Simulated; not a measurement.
# BGeN (triplet): correlated methods under varied settings

What do other methods and options give for BGeN (triplet) at this geometry, and how long do they take?

Method: the settings change from run to run; program: unnamed code, Gaussian basis.

41 further runs of the same task are left out: 32 that didn't finish, 9 set aside as unsound or not needed.

## (1) The geometry

The geometry is a PBE0/def2-TZVP stationary point (not a proven minimum). No spin-orbit coupling is included. The filled d shell of Ge may be among the frozen orbitals whatever the setting's name suggests; the logs give the count.

3 atoms, charge 0, spin multiplicity 3.

Atoms are counted from 1 here; the program's logs count them from 0.

Bond lengths: B1–Ge2 1.905 Å, Ge2–N3 1.682 Å. Angles: B1–Ge2–N3 180.0°.

## (2) NEVPT2(4,6)/cc-pVDZ

Contents of in.yaml:

```yaml
crystal:
  periodic: [false, false, false]
  atoms:
    - {symbol: B, position_ang: [0.000000, 0.000000, 1.831000]}
    - {symbol: Ge, position_ang: [0.000000, 0.000000, -0.074500]}
    - {symbol: N, position_ang: [0.000000, 0.000000, -1.756500]}
basis:
  gaussian: {orbitals: cc-pVDZ}
magnetization: {spin_polarized: false, initial_magnetization: 2}
correlation: {method: sc_nevpt2, electrons: outside_noble_gas, active_space: {window: {electrons: 4, orbitals: 6}}}
scf: {lower_state_search: off}
```

Command:

```
> dft run in.yaml --threads 1 --pin off --events-out ev --progress --plain --max-ram 2393MiB
```

The program printed:

```text
Functional definition: HF
  name "HF"
  cite "Fock, Z. Phys. 61, 126 (1930) doi:10.1007/BF01340294"
  parent pbe
  exchange = exact_x
  correlation = 0
these checks for a lower state are left out or cut short: stability, starts, cluster_reference, orbital_swaps, neighbouring_geometries, increment
598 factors; integrals over basis functions are off by at most 1.0e-3 eV
mean field evaluation 1: about -58608.6593 eV, gradient 4.7e1 eV
mean field evaluation 2: about -58608.6962 eV, gradient 4.7e1 eV
mean field evaluation 4: about -58616.3941 eV, gradient 1.3e1 eV
mean field evaluation 8: about -58618.2725 eV, gradient 1.3e0 eV
mean field evaluation 16: about -58618.3636 eV, gradient 1.9e-1 eV
mean field -58618.36499046 eV, -2154.1851804447 hartree, gradient 2.7e-6 eV, S^2 2.000000; 0 other end points of the search recorded, 0 dependent functions left out
reference -58618.36499046 eV, -2154.1851804447 hartree; 23, 21 occupied and 32, 34 virtual orbitals, 598 factors
state -58619.99094682 eV, -2154.2449332387 hartree
state -58619.99094682 eV, -2154.2449332387 hartree; corrected -58626.91414427 eV, -2154.4993560523 hartree
Total energy: -58626.91414427 eV, -2154.4993560523 hartree
Checks for a lower state left out: stability, starts, cluster_reference, orbital_swaps, neighbouring_geometries, increment
```

Run time: 10 s. Hardware: 1 thread of Intel Xeon at 2.50GHz, shared host.

From the report: 100 determinants; active occupations 1.63, 1.00, 0.98, 0.35, 0.02, 0.02.

## (3) MP2 on UHF/6-31G

Contents of in.yaml:

```yaml
crystal:
  periodic: [false, false, false]
  atoms:
    - {symbol: B, position_ang: [0.000000, 0.000000, 1.831000]}
    - {symbol: Ge, position_ang: [0.000000, 0.000000, -0.074500]}
    - {symbol: N, position_ang: [0.000000, 0.000000, -1.756500]}
basis:
  gaussian: {orbitals: 6-31G}
magnetization: {spin_polarized: true, initial_magnetization: 2}
correlation: {method: mp2, electrons: outside_noble_gas}
accuracy: high
```

The command is unchanged.

The program printed, shortened:

```text
Functional definition: HF
  name "HF"
  cite "Fock, Z. Phys. 61, 126 (1930) doi:10.1007/BF01340294"
  parent pbe
[...]
881 factors; integrals over basis functions are off by at most 4.3e-9 eV
[...]
mean field -58610.70161842 eV, -2153.9035567166 hartree, gradient 5.5e-8 eV, S^2 3.198073; 12 other end points of the search recorded, 0 dependent functions left out
16 core orbitals not correlated: weight in the atoms' cores, before any rotation towards them, 0.981 or more for the frozen orbitals, at most 0.015 for the correlated occupied ones
reference -58610.70161842 eV, -2153.9035567166 hartree; 7, 5 occupied and 24, 26 virtual orbitals, 881 factors
second order -3.57363670 eV of doubles, -0.00000000 eV of singles
Total energy: -58614.27525513 eV, -2154.0348854431 hartree
```

Run time: 24 s. Hardware: 1 thread of Intel Xeon at 2.50GHz, shared host.

From the report: ⟨S²⟩ of the determinant 3.198 (pure triplet: 2.00). The determinant is far from a pure spin state, so its energy mixes those of several spin states (harmless only where they are near-degenerate, as at dissociation).

## (4) MRCISD+Q(2,5)/STO-3G

Contents of in.yaml:

```yaml
crystal:
  periodic: [false, false, false]
  atoms:
    - {symbol: B, position_ang: [0.000000, 0.000000, 1.831000]}
    - {symbol: Ge, position_ang: [0.000000, 0.000000, -0.074500]}
    - {symbol: N, position_ang: [0.000000, 0.000000, -1.756500]}
basis:
  gaussian: {orbitals: STO-3G, fitting: {mean_field: def2-universal-jkfit}}
magnetization: {spin_polarized: false, initial_magnetization: 2}
correlation: {method: fic_mrcisd_q, electrons: outside_noble_gas, active_space: {window: {electrons: 2, orbitals: 5}}}
accuracy: high
scf: {lower_state_search: off}
```

Same command.

The program printed, shortened:

```text
Functional definition: HF
  name "HF"
  cite "Fock, Z. Phys. 61, 126 (1930) doi:10.1007/BF01340294"
  parent pbe
[...]
418 factors; integrals over basis functions are off by at most 1.6e-2 eV
[...]
mean field -57948.46476379 eV, -2129.5668011891 hartree, gradient 7.8e-8 eV, S^2 2.000000; 0 other end points of the search recorded, 0 dependent functions left out
reference -57948.46476379 eV, -2129.5668011891 hartree; 23, 21 occupied and 5, 7 virtual orbitals, 418 factors
state -57948.49300220 eV, -2129.5678389314 hartree
contracted CI cycle   1: correlation 0.00000000 eV, 0.0000000000 hartree, residual 1.29e1 eV
contracted CI cycle   2: correlation -4.00212194 eV, -0.1470752686 hartree, residual 3.45e0 eV
contracted CI cycle   3: correlation -4.66742136 eV, -0.1715245714 hartree, residual 1.92e0 eV
contracted CI cycle   4: correlation -4.78516317 eV, -0.1758515031 hartree, residual 9.62e-1 eV
[...]
contracted CI cycle  15: correlation -4.82661570 eV, -0.1773748554 hartree, residual 4.94e-5 eV
contracted CI cycle  16: correlation -4.82661570 eV, -0.1773748554 hartree, residual 1.93e-5 eV
contracted CI cycle  17: correlation -4.82661570 eV, -0.1773748554 hartree, residual 7.09e-6 eV
contracted CI cycle  18: correlation -4.82661570 eV, -0.1773748554 hartree, residual 3.01e-6 eV
contracted CI cycle  19: correlation -4.82661570 eV, -0.1773748554 hartree, residual 1.17e-6 eV
contracted CI cycle  20: correlation -4.82661570 eV, -0.1773748554 hartree, residual 4.15e-7 eV
contracted CI cycle  21: correlation -4.82661570 eV, -0.1773748554 hartree, residual 1.73e-7 eV
state -57948.49300220 eV, -2129.5678389314 hartree; corrected -57954.58903860 eV, -2129.7918641372 hartree
WARN: 1 active orbitals are nearly empty or full. The corrections depend on them more than the energy does, and are more stable in an active space without them
Total energy: -57954.58903860 eV, -2129.7918641372 hartree
Checks for a lower state left out: stability, starts, cluster_reference, orbital_swaps, neighbouring_geometries, increment
```

It took 6.5 s on 1 thread of Intel Xeon at 2.50GHz, shared host.

From the report: 12 determinants; active occupations 1.00, 1.00, 0.00, 0.00, 0.00. The report marks this result as in doubt.

## (5) MP2 on UHF/6-31G*

Contents of in.yaml:

```yaml
crystal:
  periodic: [false, false, false]
  atoms:
    - {symbol: B, position_ang: [0.000000, 0.000000, 1.831000]}
    - {symbol: Ge, position_ang: [0.000000, 0.000000, -0.074500]}
    - {symbol: N, position_ang: [0.000000, 0.000000, -1.756500]}
basis:
  gaussian: {orbitals: "6-31G*"}
magnetization: {spin_polarized: true, initial_magnetization: 2}
correlation: {method: mp2, electrons: outside_noble_gas}
scf: {lower_state_search: light}
```

The command is unchanged.

The program printed, shortened:

```text
Functional definition: HF
  name "HF"
  cite "Fock, Z. Phys. 61, 126 (1930) doi:10.1007/BF01340294"
  parent pbe
[...]
584 factors; integrals over basis functions are off by at most 8.7e-4 eV
[...]
mean field -58612.66785097 eV, -2153.9758144300 hartree, gradient 5.3e-6 eV, S^2 3.186353; 18 other end points of the search recorded, 0 dependent functions left out
16 core orbitals not correlated: weight in the atoms' cores, before any rotation towards them, 0.990 or more for the frozen orbitals, at most 0.008 for the correlated occupied ones
reference -58612.66785097 eV, -2153.9758144300 hartree; 7, 5 occupied and 42, 44 virtual orbitals, 584 factors
second order -5.93280072 eV of doubles, -0.00000000 eV of singles
Total energy: -58618.60065170 eV, -2154.1938408353 hartree
```

Run time: 42 s. Hardware: 1 thread of Intel Xeon at 2.50GHz, shared host.

From the report: ⟨S²⟩ of the determinant 3.186 (pure triplet: 2.00). The determinant is far from a pure spin state, so its energy mixes those of several spin states (harmless only where they are near-degenerate, as at dissociation).

## (6) CCSDT/6-31G

Contents of in.yaml:

```yaml
crystal:
  periodic: [false, false, false]
  atoms:
    - {symbol: B, position_ang: [0.000000, 0.000000, 1.831000]}
    - {symbol: Ge, position_ang: [0.000000, 0.000000, -0.074500]}
    - {symbol: N, position_ang: [0.000000, 0.000000, -1.756500]}
basis:
  gaussian: {orbitals: 6-31G, point_charges: [{charge: 0.50, position_ang: [2.514, 0.762, -0.120]}]}
magnetization: {spin_polarized: true, initial_magnetization: 2}
hamiltonian: {xc: {name: r2SCAN}}
correlation: {method: ccsdt, electrons: outside_noble_gas}
```

Same command.

The program printed, shortened:

```text
Functional definition: r2SCAN
  name "r2SCAN"
  cite "Furness, Kaplan, Ning, Perdew & Sun, J. Phys. Chem. Lett. 11, 8208 (2020) doi:10.1021/acs.jpclett.0c02405"
  cite "Furness, Kaplan, Ning, Perdew & Sun, J. Phys. Chem. Lett. 11, 9248 (2020) doi:10.1021/acs.jpclett.0c03077"
  parent r2scan
[...]
866 factors; integrals over basis functions are off by at most 6.7e-8 eV
[...]
mean field -58665.24798208 eV, -2155.9080986083 hartree, gradient 2.6e-6 eV, S^2 2.130581; 7 other end points of the search recorded, 0 dependent functions left out
16 core orbitals not correlated: weight in the atoms' cores, before any rotation towards them, 0.983 or more for the frozen orbitals, at most 0.010 for the correlated occupied ones
reference -58608.66336601 eV, -2153.8286523221 hartree; 7, 5 occupied and 24, 26 virtual orbitals, 866 factors
second order -7.74727661 eV of doubles, -0.64598457 eV of singles
cycle   1  -5.45213179 eV  change     2.9e0 eV  update   3.4e-1
[...]
cycle  35  -7.57646437 eV  change    1.0e-7 eV  update   1.3e-6
WARN: the results are in doubt because among natural orbitals full CI differs from the method by -0.124 eV
Total energy: -58616.23983038 eV, -2154.1070822520 hartree
In doubt: among natural orbitals full CI differs from the method by -0.124 eV
```

Run time: 63 s. Hardware: 1 thread of Intel Xeon at 2.50GHz, shared host.

From the report: ⟨S²⟩ of the determinant 2.131 (pure triplet: 2.00); correlation -7.5765 eV; T1 0.031; largest double amplitude 0.18. The orbitals are Kohn-Sham ones, so correlation energy and T1 don't compare with those on Hartree-Fock orbitals. The program marks this result as in doubt; its last lines say why.

## (7) MP2 on ROHF/cc-pVDZ

Contents of in.yaml:

```yaml
crystal:
  periodic: [false, false, false]
  atoms:
    - {symbol: B, position_ang: [0.000000, 0.000000, 1.831000]}
    - {symbol: Ge, position_ang: [0.000000, 0.000000, -0.074500]}
    - {symbol: N, position_ang: [0.000000, 0.000000, -1.756500]}
basis:
  gaussian: {orbitals: cc-pVDZ}
magnetization: {spin_polarized: false, initial_magnetization: 2}
correlation: {method: mp2, electrons: valence}
output: {forces: true}
```

The command is unchanged.

The program printed, shortened:

```text
Functional definition: HF
  name "HF"
  cite "Fock, Z. Phys. 61, 126 (1930) doi:10.1007/BF01340294"
  parent pbe
[...]
598 factors; integrals over basis functions are off by at most 1.0e-3 eV
[...]
mean field -58618.36499046 eV, -2154.1851804445 hartree, gradient 2.8e-6 eV, S^2 2.000000; 10 other end points of the search recorded, 0 dependent functions left out
[...]
unrestricted determinant -58619.86289457 eV, -2154.2402274054 hartree, S^2 3.1889
11 core orbitals not correlated: weight in the atoms' cores, before any rotation towards them, 1.000 or more for the frozen orbitals, at most 0.000 for the correlated occupied ones
reference -58618.36499046 eV, -2154.1851804445 hartree; 12, 10 occupied and 32, 34 virtual orbitals, 598 factors
second order -9.33827985 eV of doubles, -0.04206973 eV of singles
[...]
Total energy: -58627.74534004 eV, -2154.5299019334 hartree
Atom 0 at     0.000000     0.000000     1.831000 Å, force    -0.000000    -0.000000     3.352796 eV/Å
Atom 1 at     0.000000     0.000000    -0.074500 Å, force     0.000000     0.000000    -6.229945 eV/Å
Atom 2 at     0.000000     0.000000    -1.756500 Å, force     0.000000    -0.000000     2.877149 eV/Å
Dipole moment:    -0.000000    -0.000000     1.150592 e Å
```

Run time: 24 s. Hardware: 1 thread of Intel Xeon at 2.50GHz, shared host.

## (8) All runs side by side

 † marks a result that the program doubts.

```csv
level,correlated,functions,energy (eV),time
"NEVPT2(4,6)/cc-pVDZ",outside noble gas,55,-58626.9141,10 s
MP2 on UHF/6-31G,outside noble gas,47,-58614.2753,24 s
"MRCISD+Q(2,5)/STO-3G †",outside noble gas,28,-57954.5890,6.5 s
MP2 on UHF/6-31G*,outside noble gas,65,-58618.6007,42 s
"CCSDT/6-31G (beside a point charge, on r2SCAN orbitals) †",outside noble gas,47,-58616.2398,63 s
MP2 on ROHF/cc-pVDZ,valence,55,-58627.7453,24 s
```

## (9) Summary of results

| quantity | value |
| --- | --- |
| runs | 6 |
| quickest | MRCISD+Q(2,5)/STO-3G †, 6.5 s |
| slowest | CCSDT/6-31G (beside a point charge, on r2SCAN orbitals) †, 63 s |

In words: Total energies in different bases, with other cores or another treatment of relativity can't be set against each other. CCSDT/6-31G (beside a point charge, on r2SCAN orbitals) † took 10 times as long as MRCISD+Q(2,5)/STO-3G †; the jobs differ in more than the method.
